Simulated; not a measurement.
# C₆H₁₀O₆Sn: a spread of methods and bases

Aim: run C₆H₁₀O₆Sn under a spread of inputs, and see what each costs and gives.

Method: the settings change from run to run; program: unnamed code, Gaussian basis.

## 1. The molecule

An earlier PBE0-D4 in a triple-zeta def2 set relaxation fixed the geometry. Sn takes a core potential in def2 sets; no spin-orbit term is included.

23 atoms, charge 0, spin multiplicity 1.

Atoms are counted from 1 here; the program's logs count them from 0.

C1–C2 1.488 Å, C1–H14 1.087 Å, C1–H15 1.090 Å, C1–H16 1.093 Å, C2–O3 1.278 Å, C2–O4 1.252 Å, C2–Sn5 2.538 Å, O3–Sn5 2.125 Å, O4–Sn5 2.231 Å, Sn5–O6 2.145 Å, Sn5–C7 2.584 Å, Sn5–O9 2.297 Å, Sn5–O10 2.145 Å, Sn5–C11 2.583 Å, Sn5–O13 2.294 Å, Sn5–H17 1.694 Å, O6–C7 1.274 Å, C7–C8 1.491 Å and more. Angles: C2–C1–H14 110.6°, C2–C1–H15 110.0°, C2–C1–H16 108.2°, H14–C1–H15 111.0°, H14–C1–H16 109.3°, H15–C1–H16 107.7°, C1–C2–O3 119.6°, C1–C2–O4 122.2°, C1–C2–Sn5 176.1°, O3–C2–O4 118.2°, O3–C2–Sn5 56.7°, O4–C2–Sn5 61.5°, C2–O3–Sn5 93.1°, C2–O4–Sn5 88.9°, C2–Sn5–O3 30.2°, C2–Sn5–O4 29.5°, C2–Sn5–O6 112.9°, C2–Sn5–C7 97.0° and more.

## 2. LC-wPBE/def2-SVP

This run has charge -1, multiplicity 2, relativity set to scalar.

in.yaml reads:

```yaml
crystal:
  periodic: [false, false, false]
  atoms:
    - {symbol: C, position_ang: [-0.111344, -2.897067, -1.745586]}
    - {symbol: C, position_ang: [-0.134179, -1.481114, -1.289744]}
    - {symbol: O, position_ang: [0.130873, -1.205995, -0.070494]}
    - {symbol: O, position_ang: [-0.425503, -0.538109, -2.059332]}
    - {symbol: Sn, position_ang: [-0.180679, 0.876695, -0.351409]}
    - {symbol: O, position_ang: [-1.195346, 1.003612, 1.534677]}
    - {symbol: C, position_ang: [-2.316067, 0.604937, 1.077415]}
    - {symbol: C, position_ang: [-3.480716, 0.487116, 2.000453]}
    - {symbol: O, position_ang: [-2.397275, 0.315443, -0.137645]}
    - {symbol: O, position_ang: [1.515889, 1.323945, 0.883184]}
    - {symbol: C, position_ang: [2.368442, 1.161905, -0.050136]}
    - {symbol: C, position_ang: [3.817398, 1.353543, 0.242970]}
    - {symbol: O, position_ang: [1.956197, 0.835671, -1.186104]}
    - {symbol: H, position_ang: [-0.115733, -2.949321, -2.831309]}
    - {symbol: H, position_ang: [0.759108, -3.406645, -1.333616]}
    - {symbol: H, position_ang: [-1.002728, -3.395146, -1.356584]}
    - {symbol: H, position_ang: [-0.535041, 2.362620, -1.083348]}
    - {symbol: H, position_ang: [-3.279588, -0.316618, 2.712180]}
    - {symbol: H, position_ang: [-3.588695, 1.408465, 2.573585]}
    - {symbol: H, position_ang: [-4.390821, 0.269001, 1.447630]}
    - {symbol: H, position_ang: [4.142854, 0.558052, 0.916910]}
    - {symbol: H, position_ang: [4.403639, 1.321847, -0.671767]}
    - {symbol: H, position_ang: [3.964316, 2.300265, 0.763467]}
basis:
  gaussian: {orbitals: def2-SVP}
total_charge: -1
magnetization: {spin_polarized: true, initial_magnetization: 1}
hamiltonian: {xc: {name: LC-wPBE}, pseudopotentials: {relativity: scalar}}
```

The run is started by

```
$ dft run in.yaml --threads 11 --pin off --events-out ev --progress --plain --max-ram 110592MiB --backend cpu
```

Log:

```text
Functional definition: LC-wPBE
  name "LC-wPBE"
  cite "Vydrov & Scuseria, J. Chem. Phys. 125, 234109 (2006) doi:10.1063/1.2409292"
  cite "Heyd & Scuseria, J. Chem. Phys. 120, 7274 (2004) doi:10.1063/1.1668634"
  cite "Ernzerhof & Perdew, J. Chem. Phys. 109, 3313 (1998) doi:10.1063/1.476928"
  cite "Perdew, Burke & Ernzerhof, Phys. Rev. Lett. 77, 3865 (1996) doi:10.1103/PhysRevLett.77.3865"
  parent pbe
  parameter omega = 0.4/bohr
  exchange = pbe_x_sr(omega) + exact_x_lr(omega)
  correlation = pbe_c
2677 factors; their error is unknown
766 factors; integrals over basis functions are off by at most 1.5e-5 eV
mean field evaluation 1: about -24475.3784 eV, gradient 5.6e1 eV
mean field evaluation 2: about -24476.3844 eV, gradient 5.8e1 eV
mean field evaluation 4: about -24486.8410 eV, gradient 1.9e0 eV
mean field evaluation 8: about -24486.8918 eV, gradient 3.2e-1 eV
mean field evaluation 16: about -24486.8096 eV, gradient 1.5e-2 eV
mean field evaluation 32: about -24486.8097 eV, gradient 1.5e-5 eV
mean field -24486.80965733 eV, -899.8736571513 hartree, gradient 1.5e-5 eV, S^2 0.754956; 6 other end points of the search recorded, 0 dependent functions left out
reference -24486.80965734 eV, -899.8736571517 hartree; 59, 58 occupied and 185, 186 virtual orbitals, 2677 factors
Total energy: -24486.80965734 eV, -899.8736571517 hartree
Relativity: scalar
```

Run time: 10 s. Hardware: 11 threads of AMD EPYC 7R13, shared host.

⟨S²⟩ 0.755.

## 3. PBE0-DH/def2-TZVP

Options: relativity set to none.

Edit in.yaml of step 2 so:

```diff
@@ -27,5 +27,4 @@
 basis:
-  gaussian: {orbitals: def2-SVP}
-total_charge: -1
-magnetization: {spin_polarized: true, initial_magnetization: 1}
-hamiltonian: {xc: {name: LC-wPBE}, pseudopotentials: {relativity: scalar}}
+  gaussian: {orbitals: def2-TZVP}
+hamiltonian: {xc: {name: PBE0-DH}, pseudopotentials: {relativity: none}}
+output: {forces: true}
```

The run is started by

```
$ dft run in.yaml --threads 11 --pin off --events-out ev --progress --plain --max-ram 110592MiB --backend cuda --devices 0, --max-vram 75GiB
```

Log (excerpt; [...] marks lines left out):

```text
Functional definition: PBE0-DH
  name "PBE0-DH"
  cite "Brémond & Adamo, J. Chem. Phys. 135, 024106 (2011) doi:10.1063/1.3604569"
  cite "Perdew, Burke & Ernzerhof, Phys. Rev. Lett. 77, 3865 (1996) doi:10.1103/PhysRevLett.77.3865"
[...]
3413 factors; integrals over basis functions are off by at most 1.2e-3 eV
[...]
mean field -24476.78051139 eV, -899.5050928359 hartree, gradient 6.1e-6 eV, S^2 0.000000; 0 other end points of the search recorded, 0 dependent functions left out
16 core orbitals not correlated: weight in the atoms' cores, before any rotation towards them, 1.000 or more for the frozen orbitals, at most 0.000 for the correlated occupied ones
reference -24476.78054381 eV, -899.5050940272 hartree; 42, 42 occupied and 424, 424 virtual orbitals, 3413 factors
second order -89.51485517 eV of doubles, -0.00000000 eV of singles
[...]
Atom 13 at    -0.115733    -2.949321    -2.831309 Å, force     0.002214     0.014326     0.117067 eV/Å
Atom 14 at     0.759108    -3.406645    -1.333616 Å, force    -0.090655     0.066280    -0.043167 eV/Å
Atom 15 at    -1.002728    -3.395146    -1.356584 Å, force     0.093933     0.064907    -0.039255 eV/Å
Atom 16 at    -0.535041     2.362620    -1.083348 Å, force     0.028715    -0.124403     0.057477 eV/Å
Atom 17 at    -3.279588    -0.316618     2.712180 Å, force    -0.014049     0.086013    -0.085859 eV/Å
Atom 18 at    -3.588695     1.408465     2.573585 Å, force     0.018464    -0.096337    -0.071174 eV/Å
Atom 19 at    -4.390821     0.269001     1.447630 Å, force     0.102129     0.024279     0.051686 eV/Å
Atom 20 at     4.142854     0.558052     0.916910 Å, force    -0.045014     0.081408    -0.075738 eV/Å
Atom 21 at     4.403639     1.321847    -0.671767 Å, force    -0.070225     0.003099     0.092369 eV/Å
Atom 22 at     3.964316     2.300265     0.763467 Å, force    -0.026615    -0.099219    -0.060347 eV/Å
Dipole moment:     0.063434    -0.269971     0.182243 e Å
```

Wall time 6 s (1 × H100 with 11 threads of AMD EPYC 7R13, shared host); peak host memory 4.1 GiB.

Largest force 0.331 eV/Å, dipole 1.59 D.

## 4. wB97X-V/ANO-RCC-VTZP

This run has high accuracy.

Edit in.yaml of step 3 so:

```diff
@@ -27,4 +27,4 @@
 basis:
-  gaussian: {orbitals: def2-TZVP}
-hamiltonian: {xc: {name: PBE0-DH}, pseudopotentials: {relativity: none}}
-output: {forces: true}
+  gaussian: {orbitals: ANO-RCC-VTZP}
+hamiltonian: {xc: {name: wB97X-V}}
+accuracy: high
```

Same command.

Log (excerpt; [...] marks lines left out):

```text
Functional definition: wB97X-V
  name "wB97X-V"
  cite "Mardirossian & Head-Gordon, Phys. Chem. Chem. Phys. 16, 9904 (2014) doi:10.1039/C3CP54374A"
  cite "Becke, J. Chem. Phys. 107, 8554 (1997) doi:10.1063/1.475007"
  cite "Vydrov & Van Voorhis, J. Chem. Phys. 133, 244103 (2010) doi:10.1063/1.3521275"
[...]
      + integral(e_c_pw_opposite_spin*poly(b97_u_opposite, cos0, cos1)) + vv10(b, c)
11191 factors; integrals over basis functions are off by at most 4.9e-9 eV
1233 factors; integrals over basis functions are off by at most 1.8e-9 eV
[...]
mean field -186748.79863678 eV, -6862.8917670195 hartree, gradient 2.8e-8 eV, S^2 0.000000; 0 other end points of the search recorded, 0 dependent functions left out
reference -186748.79863606 eV, -6862.8917669929 hartree; 72, 72 occupied and 496, 496 virtual orbitals, 11191 factors
Total energy: -186748.79863606 eV, -6862.8917669929 hartree
Relativity: scalar
```

Wall time 71 s (1 × H100 with 11 threads of AMD EPYC 7R13, shared host); peak host memory 3.7 GiB.

## 5. r2SCAN/def2-TZVP

This run has a point charge of 0.50 e beside it, D3(BJ) dispersion, high accuracy.

Edit in.yaml of step 4 so:

```diff
@@ -27,4 +27,5 @@
 basis:
-  gaussian: {orbitals: ANO-RCC-VTZP}
-hamiltonian: {xc: {name: wB97X-V}}
+  gaussian: {orbitals: def2-TZVP, point_charges: [{charge: 0.50, position_ang: [8.369, 0.171, -0.007]}]}
+hamiltonian: {xc: {name: r2SCAN}, dispersion: d3bj}
 accuracy: high
+output: {forces: true}
```

Launched as before.

Log (excerpt; [...] marks lines left out):

```text
Warning: the engine holds no damping parameters fitted to this dispersion correction and functional, so the run takes those fitted to r2scan beside the three-body term, which d3bj leaves out (hamiltonian.dispersion, under Limitations)
Functional definition: r2SCAN
  name "r2SCAN"
  cite "Furness, Kaplan, Ning, Perdew & Sun, J. Phys. Chem. Lett. 11, 8208 (2020) doi:10.1021/acs.jpclett.0c02405"
  cite "Furness, Kaplan, Ning, Perdew & Sun, J. Phys. Chem. Lett. 11, 9248 (2020) doi:10.1021/acs.jpclett.0c03077"
  parent r2scan
[...]
9205 factors; integrals over basis functions are off by at most 5.8e-7 eV
[...]
mean field -24503.30977426 eV, -900.4800252642 hartree, gradient 5.2e-8 eV, S^2 0.000000; 0 other end points of the search recorded, 0 dependent functions left out
[...]
reference -24503.30977593 eV, -900.4800253254 hartree; 58, 58 occupied and 424, 424 virtual orbitals, 9205 factors
Total energy: -24503.49186097 eV, -900.4867168275 hartree
[...]
Atom 12 at     1.956197     0.835671    -1.186104 Å, force     0.111235    -0.135417    -0.468760 eV/Å
Atom 13 at    -0.115733    -2.949321    -2.831309 Å, force    -0.011120    -0.003131     0.001229 eV/Å
Atom 14 at     0.759108    -3.406645    -1.333616 Å, force    -0.007734    -0.015789     0.012912 eV/Å
Atom 15 at    -1.002728    -3.395146    -1.356584 Å, force     0.000271    -0.013412     0.002533 eV/Å
Atom 16 at    -0.535041     2.362620    -1.083348 Å, force     0.031164     0.051301    -0.016007 eV/Å
Atom 17 at    -3.279588    -0.316618     2.712180 Å, force    -0.002683     0.001502     0.012697 eV/Å
Atom 18 at    -3.588695     1.408465     2.573585 Å, force     0.000786    -0.002698     0.013380 eV/Å
Atom 19 at    -4.390821     0.269001     1.447630 Å, force     0.001908    -0.002842     0.003345 eV/Å
Atom 20 at     4.142854     0.558052     0.916910 Å, force    -0.026277    -0.016421     0.039699 eV/Å
Atom 21 at     4.403639     1.321847    -0.671767 Å, force    -0.018616     0.016676    -0.056040 eV/Å
Atom 22 at     3.964316     2.300265     0.763467 Å, force    -0.001173     0.012551     0.008587 eV/Å
Dipole moment:    -0.111543    -0.282964     0.187473 e Å
```

It took 10 s on 1 × H100 with 11 threads of AMD EPYC 7R13, shared host; peak host memory 2.4 GiB.

Largest force 0.572 eV/Å, dipole 1.72 D.

## 6. PBEsol/x2c-TZVPPall

Set apart from the defaults: charge +1, multiplicity 2, high accuracy.

Edit in.yaml of step 5 so:

```diff
@@ -27,5 +27,6 @@
 basis:
-  gaussian: {orbitals: def2-TZVP, point_charges: [{charge: 0.50, position_ang: [8.369, 0.171, -0.007]}]}
-hamiltonian: {xc: {name: r2SCAN}, dispersion: d3bj}
+  gaussian: {orbitals: x2c-TZVPPall}
+total_charge: 1
+magnetization: {spin_polarized: true, initial_magnetization: 1}
+hamiltonian: {xc: {name: PBEsol}}
 accuracy: high
-output: {forces: true}
```

Same command.

Log (excerpt; [...] marks lines left out):

```text
Functional definition: PBEsol
  name "PBEsol"
  cite "Perdew et al., Phys. Rev. Lett. 100, 136406 (2008) doi:10.1103/PhysRevLett.100.136406"
  cite "Perdew, Burke & Ernzerhof, Phys. Rev. Lett. 77, 3865 (1996) doi:10.1103/PhysRevLett.77.3865"
  parent pbesol
[...]
10522 factors; integrals over basis functions are off by at most 5.7e-7 eV
[...]
mean field -186579.14799986 eV, -6856.6572211059 hartree, gradient 2.1e-8 eV, S^2 0.753562; 10 other end points of the search recorded, 0 dependent functions left out
reference -186579.14800630 eV, -6856.6572213428 hartree; 72, 71 occupied and 500, 501 virtual orbitals, 10522 factors
Total energy: -186579.14800630 eV, -6856.6572213428 hartree
Relativity: scalar
```

Wall time 20 s (1 × H100 with 11 threads of AMD EPYC 7R13, shared host); peak host memory 2.8 GiB.

⟨S²⟩ 0.754.

## 7. SVWN5/def2-mTZVP

Options: unrestricted orbitals.

Edit in.yaml of step 6 so:

```diff
@@ -27,6 +27,4 @@
 basis:
-  gaussian: {orbitals: x2c-TZVPPall}
-total_charge: 1
-magnetization: {spin_polarized: true, initial_magnetization: 1}
-hamiltonian: {xc: {name: PBEsol}}
-accuracy: high
+  gaussian: {orbitals: def2-mTZVP}
+magnetization: {spin_polarized: true, initial_magnetization: 0}
+hamiltonian: {xc: {name: SVWN5}}
```

Launched as before.

Log:

```text
Functional definition: SVWN5
  name "SVWN5"
  cite "Dirac, Proc. Camb. Phil. Soc. 26, 376 (1930) doi:10.1017/S0305004100016108"
  cite "Slater, Phys. Rev. 81, 385 (1951) doi:10.1103/PhysRev.81.385"
  cite "Vosko, Wilk & Nusair, Can. J. Phys. 58, 1200 (1980) doi:10.1139/p80-159"
  exchange = slater_x
  correlation = vwn5_c
2833 factors; their error is unknown
mean field evaluation 1: about -24322.2034 eV, gradient 9.5e1 eV
mean field evaluation 2: about -24250.0675 eV, gradient 1.6e2 eV
mean field evaluation 4: about -24354.6358 eV, gradient 1.7e1 eV
mean field evaluation 8: about -24355.6962 eV, gradient 2.5e-1 eV
mean field evaluation 16: about -24355.5968 eV, gradient 7.6e-3 eV
mean field -24355.59676067 eV, -895.0516721382 hartree, gradient 3.2e-5 eV, S^2 0.000000; 0 other end points of the search recorded, 0 dependent functions left out
reference -24355.59682766 eV, -895.0516745999 hartree; 58, 58 occupied and 266, 266 virtual orbitals, 2833 factors
Total energy: -24355.59682766 eV, -895.0516745999 hartree
```

Run time: 2.4 s. Hardware: 1 × H100 with 11 threads of AMD EPYC 7R13, shared host.

⟨S²⟩ 0.000.

(Part 1 of 2 ends here.)
